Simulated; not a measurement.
# TiPd3: response to strain, part 2 of 2

TiPd3 is deformed so: zz strain of -1 %. What stress and forces result, by LAPW, PAW and all-electron datasets made for the crystal?

DFT LDA; a database cell (COD). «Crystal datasets» are all-electron PAW datasets made for this crystal.

## (5) All-electron PAW on datasets made for the crystal

Input file input.yaml:

```yaml
crystal:
  lattice:
    - [3.82, 0.0, 0.0]
    - [0.0, 3.82, 0.0]
    - [0.0, 0.0, 3.7818]
  atoms:
    - { symbol: Ti, position: [0.0, 0.0, 0.0] }
    - { symbol: Pd, position: [0.0, 0.5, 0.5] }
    - { symbol: Pd, position: [0.5, 0.0, 0.5] }
    - { symbol: Pd, position: [0.5, 0.5, 0.0] }
kpoints:
  mp_grid: { grid: [11, 11, 11] }
scf:
  occupations: { method: fermi_dirac, width: 0.05 }
hamiltonian:
  xc: lda
  pseudopotentials: { kind: all_electron, datasets: crystal }
output:
  forces: true
  stress: true
  eigenvalues: true
  efg: { contact_densities: true }
```

Launch:

```bash
$ dft run input.yaml --threads 1 --pin off --max-ram 4096MiB --backend cpu --events-out ev --progress --plain --runs-dir out
```

The program printed:

```text
hamiltonian.pseudopotentials.datasets: crystal makes datasets for this crystal and solves the spheres of its atoms anew in each pass: cutoff 300.0 eV, the density's 1200.0 eV; for an error of 0.50 meV an atom under PBE, 2.0 meV for the cell; an energy difference from a run of another recipe may be off by several times the error for the cell, under r2SCAN by more, where some 0.1 meV an atom stays at smaller errors; Ti in spheres of 1.339 Å, 4 of its electrons in bands, 8 on its site; Pd in spheres of 1.339 Å, 10 of its electrons in bands, 8 on its site; only band paths and densities of states list, in semicore columns, the levels of the semicore shells that are solved separately: 3s of Ti, 3p of Ti, 4s of Pd, 4p of Pd
band count auto-derived: 25 (N_el = 34.0; filled up to band 17; 21 by the electrons, moments and atoms)
Pd: output.efg is read without spin–orbit coupling, which moves field gradients at and beside such atoms by some per cent and up to a factor of two; PAW files take it under magnetization.noncollinear and magnetization.spin_orbit
Engine: dft
Pseudopotentials: kind: all_electron
Pseudopotential: Ti, paw, valence charge 12, recommended cutoff 300 eV (normal), Koelling and Harmon's equation, gaussian nucleus
Pseudopotential: Pd, paw, valence charge 18, recommended cutoff 300 eV (normal), Koelling and Harmon's equation, gaussian nucleus
Functional definition: SPW92
  exchange = slater_x
  correlation = pw_c
Crystal: 4 atoms, lattice volume = 55.186 Å³
Basis set: ecut = 300 eV, 651 PW (Γ)
Bands: 25, of which v1, the nominal top of the filled ones, is band 17 counted from 1 (16 counted from 0)
Symmetry: 16 space group operations
Space group: P4/mmm (ITA 123), of the structure as read, at distance tolerance 3.8e-5 Å
k-points: 126 of 1331
Non-local potential: Ti, projectors of the file, l = 0: 1, l = 1: 1, l = 2: 2
Non-local potential: Pd, projectors of the file, l = 0: 1, l = 1: 1, l = 2: 2
PAW form: soft (Blöchl's): semilocal exchange-correlation on the pseudo side does not see the compensation charge
PAW one-centre angular grid: Ti, 590 points (default); XC on its mesh's 1943 points in the sphere
PAW one-centre angular grid: Pd, 590 points (default); XC on its mesh's 1867 points in the sphere
Initial density: superposition of atomic densities (neutral atoms: chi_scale 0, normalization atom)
Initial wavefunctions: pseudopotential atomic-orbital guess
Functional: x = slater, c = lda
iter 1 solved again at ethr=3.66e-2 eV; its pass at ethr=1.00e-1 eV (dr2=1.24e1 eV) is discarded
SCF iter   1: F=—  HF=-434725.276175 eV  |F-HF|=—  |Δ(HF+E_count)|=         —  Δρ=1.49e-1  dr2=1.28e1  ethr=3.66e-2  ⟨swp⟩=2.0  Hψ=16863  notcnv=0
preconditioner: auto → Kerker (q_TF=auto, 2.517 Å⁻¹)  [metal: Δε(μ)=0.023 eV  Ē_g=6.485 eV  σ=0.050 eV  W_gap=0.11  n_scr=18 (ndim 8)  ℏωp=29.1 eV  f_vac=0.000  D(μ)=1.36/eV (n_scr^D=6)]
SCF iter   2: F=—  HF=-434723.141749 eV  |F-HF|=—  |Δ(HF+E_count)|=    2.13e0  Δρ=5.24e-2  dr2=1.74e0  ethr=3.66e-2  ⟨swp⟩=2.0  Hψ=6305  notcnv=0
SCF iter   3: F=—  HF=-434722.571197 eV  |F-HF|=—  |Δ(HF+E_count)|=   5.71e-1  Δρ=2.17e-2  dr2=2.85e-1  ethr=5.13e-3  ⟨swp⟩=3.0  Hψ=7328  notcnv=0
iter 4 solved again at ethr=7.07e-5 eV; its pass at ethr=8.37e-4 eV (dr2=2.41e-2 eV) is discarded
SCF iter   4: F=—  HF=-434722.491706 eV  |F-HF|=—  |Δ(HF+E_count)|=   7.95e-2  Δρ=7.62e-3  dr2=2.39e-2  ethr=7.07e-5  ⟨swp⟩=2.0  Hψ=13467  notcnv=0  defer=2
SCF iter   5: F=—  HF=-434722.535730 eV  |F-HF|=—  |Δ(HF+E_count)|=   4.40e-2  Δρ=7.71e-3  dr2=4.26e-2  ethr=7.02e-5  ⟨swp⟩=3.0  Hψ=6730  notcnv=0  defer=3
SCF iter   6: F=—  HF=-434722.533220 eV  |F-HF|=—  |Δ(HF+E_count)|=   2.51e-3  Δρ=1.20e-3  dr2=1.19e-3  ethr=7.02e-5  ⟨swp⟩=2.6  Hψ=6382  notcnv=0  defer=2
SCF iter   7: F=—  HF=-434722.536011 eV  |F-HF|=—  |Δ(HF+E_count)|=   2.79e-3  Δρ=6.82e-4  dr2=3.22e-4  ethr=3.51e-6  ⟨swp⟩=2.8  Hψ=7001  notcnv=0  defer=1
SCF iter   8: F=—  HF=-434722.535991 eV  |F-HF|=—  |Δ(HF+E_count)|=   1.97e-5  Δρ=3.24e-4  dr2=7.51e-5  ethr=9.47e-7  ⟨swp⟩=2.8  Hψ=5654  notcnv=0  defer=1
SCF iter   9: F=—  HF=-434722.535978 eV  |F-HF|=—  |Δ(HF+E_count)|=   1.30e-5  Δρ=1.02e-4  dr2=7.37e-6  ethr=2.21e-7  ⟨swp⟩=2.0  Hψ=5491  notcnv=0  defer=1
SCF iter  10: F=—  HF=-434722.535978 eV  |F-HF|=—  |Δ(HF+E_count)|=   4.50e-7  Δρ=2.09e-5  dr2=2.59e-7  ethr=2.17e-8  ⟨swp⟩=2.2  Hψ=5526  notcnv=0  defer=1
SCF iter  11: F=-434722.535978 eV  HF=-434722.535978 eV  |F-HF|=9.37e-9  |Δ(HF+E_count)|=   3.45e-8  Δρ=3.97e-6  dr2=1.25e-8  ethr=7.60e-10  ⟨swp⟩=3.0  Hψ=6599  notcnv=0  defer=1
SCF 1 converged in 11 iterations: F = -434722.535993 eV  dr2 = 1.25e-8
  Residual-converged pass: ⟨swp⟩=3.0  Hψ=6735  notcnv=0  max |occ|·‖R‖ = 6.6e-6 eV (tolerance 6.7e-6 eV)  dr2=1.24e-8  dr2_onsite=1.84e-9  max |Δocc| = 1.3e-9
SCF converged after 11 iterations
Free energy (F): -434722.535993 eV
Harris-Foulkes:  -434722.535993 eV  (|F-HF|=9.37e-9)
Internal energy: -434722.524568 eV  (E = F + TS)
E sigma→0 (E₀):  -434722.530281 eV
Entropy (-TS):   -0.011426 eV (-2.856 meV/atom)
Past the cutoff: the bands carry plane waves up to 1.75 times it, of which those up to 1.5 times it add -0.000459 eV an atom, each by itself; the spheres take 0.000255 eV an atom off the energy for waves past 1.75 times it
By the cutoff:   a pressure is off by up to 0.009 GPa (1.2 times the spheres' own share and the shells' term, over an atom's volume, and 0.004 GPa: a bound that held against runs at twice the plane waves)
Past the cutoffs: a stress includes 0.0084 GPa for waves and charges beyond them, in addition to the slope of what the spheres take
In the spheres:  the bands' charges fall short by 9.5e-7 e at most (sound up to 1e-3), those of shells solved beside the bands by 3.4e-6 e (sound up to 5e-4)
Fermi energy:    22.696311 eV
--- Per-component energies (eV) ---
  The terms above E_closure are by the made datasets' own strengths, without shells solved beside the bands.
--- Forces (eV/Å), atoms counted from 1 ---
  atom   1  Ti     0.00000000     0.00000000     0.00000000
  atom   2  Pd    -0.00000000     0.00000000     0.00000000
  atom   3  Pd    -0.00000000    -0.00000000     0.00000000
  atom   4  Pd     0.00000000    -0.00000000     0.00000000
  max |Σ_I F_I| component: 6.29e-29 eV/Å
--- Stress (GPa, compression-positive) ---
        4.272502      -0.000000      -0.000000
       -0.000000       4.272502      -0.000000
       -0.000000      -0.000000       5.907473
  P = ⅓ Tr σ = 4.8175 GPa (48.175 kbar)
  It holds what live shells' own plane waves past their cutoff add
--- PAW observables at the nuclei: V_zz in 10²¹ V/m², potentials from the cell's mean, atoms counted from 1 ---
  atom   1  Ti V_zz =    -0.057090   η = 0.0000   by run symmetry: allowed
            electrostatic potential = -2535.818817 V   contact ρ = 56473.135676 e/Å³
  atom   2  Pd V_zz =    -8.245664   η = 0.0667   by run symmetry: allowed
            electrostatic potential = -7251.997642 V   contact ρ = 862111.875193 e/Å³
  atom   3  Pd V_zz =    -8.245664   η = 0.0667   by run symmetry: allowed
            electrostatic potential = -7251.997641 V   contact ρ = 862111.875191 e/Å³
  atom   4  Pd V_zz =    -8.193579   η = 0.0000   by run symmetry: allowed
            electrostatic potential = -7252.031592 V   contact ρ = 862111.434794 e/Å³
--- Band table (eV; the first three rows and the last of 126) ---
  k-point 0: bands = ["14.2264", "15.8565", "16.1085", "16.1120", "16.3803", "16.3901", "16.3901", "19.0417", "19.0417", "19.1337", "20.6942", "20.8015", "21.5667", "22.0349", "22.1169", "22.1169", "23.9125", "23.9313", "24.5967", "24.6432", "24.6432", "25.0939"]
  k-point 1: bands = ["14.3357", "15.9227", "16.1589", "16.1938", "16.4204", "16.4530", "16.4530", "19.0740", "19.0747", "19.0747", "20.7076", "20.7277", "21.4940", "21.8352", "21.8352", "22.0351", "23.7879", "23.8587", "24.1520", "24.1520", "24.5912", "24.9370"]
  k-point 2: bands = ["14.6547", "16.1114", "16.2992", "16.4301", "16.5374", "16.6400", "16.6400", "18.9049", "19.1631", "19.1631", "20.5181", "20.7418", "21.1781", "21.1781", "21.2801", "22.0357", "23.1971", "23.6368", "23.6368", "23.7152", "24.2718", "24.5769"]
  k-point 125: bands = ["16.1321", "16.2413", "16.2880", "16.2898", "18.3376", "18.3814", "18.4409", "19.0675", "19.1551", "19.2039", "19.4624", "19.5735", "21.3243", "21.3468", "21.6818", "22.1450", "22.4841", "22.8318", "22.8440", "23.7056", "23.7199", "24.1575"]
```

Run time: 61 s. Hardware: 1 thread of Arm Neoverse V1, shared host; peak memory 1.1 GiB.

Read from it: pressure 4.82 GPa; no gap; Vzz Ti1 -0.06 (η = 0.00), Pd2 -8.25 (η = 0.07), Pd4 -8.19 (η = 0.00) (10²¹ V/m²).

## (6) Stress and forces compared

Stress (GPa, compression positive):

| method | xx | yy | zz | yz | xz | xy |
| --- | --- | --- | --- | --- | --- | --- |
| LAPW | 4.27 | 4.27 | 5.91 | 0.00 | 0.00 | 0.00 |
| PAW | 4.26 | 4.26 | 5.89 | 0.00 | 0.00 | 0.00 |
| crystal datasets | 4.27 | 4.27 | 5.91 | 0.00 | 0.00 | 0.00 |

| method | pressure (GPa) | Vzz Ti1 (10²¹ V/m²) | Vzz Pd2 (10²¹ V/m²) | Vzz Pd4 (10²¹ V/m²) | SCF cycles, by the record's count |
| --- | --- | --- | --- | --- | --- |
| LAPW | 4.82 | – | – | – | 14 |
| PAW | 4.80 | -0.05 | -8.29 | -8.23 | 6 |
| crystal datasets | 4.82 | -0.06 | -8.25 | -8.19 | 11 |

## (7) What came out

What follows sums up all 2 parts.

```
                                 quantity                                           value
                                 pressure  LAPW 4.82, PAW 4.80, crystal datasets 4.82 GPa
largest shear or deviatoric stress (LAPW)                                        1.09 GPa
```

What this shows: The largest part of the stress beyond the pressure is 1.09 GPa in size, in the zz component; the atoms are carried along and not relaxed. No run of the undeformed cell stands beside it, so pressure and stress hold what the given cell had before the change, as far as its symmetry allows. PAW: stress within 0.02 GPa of LAPW. Crystal datasets: stress within 0.01 GPa of LAPW.
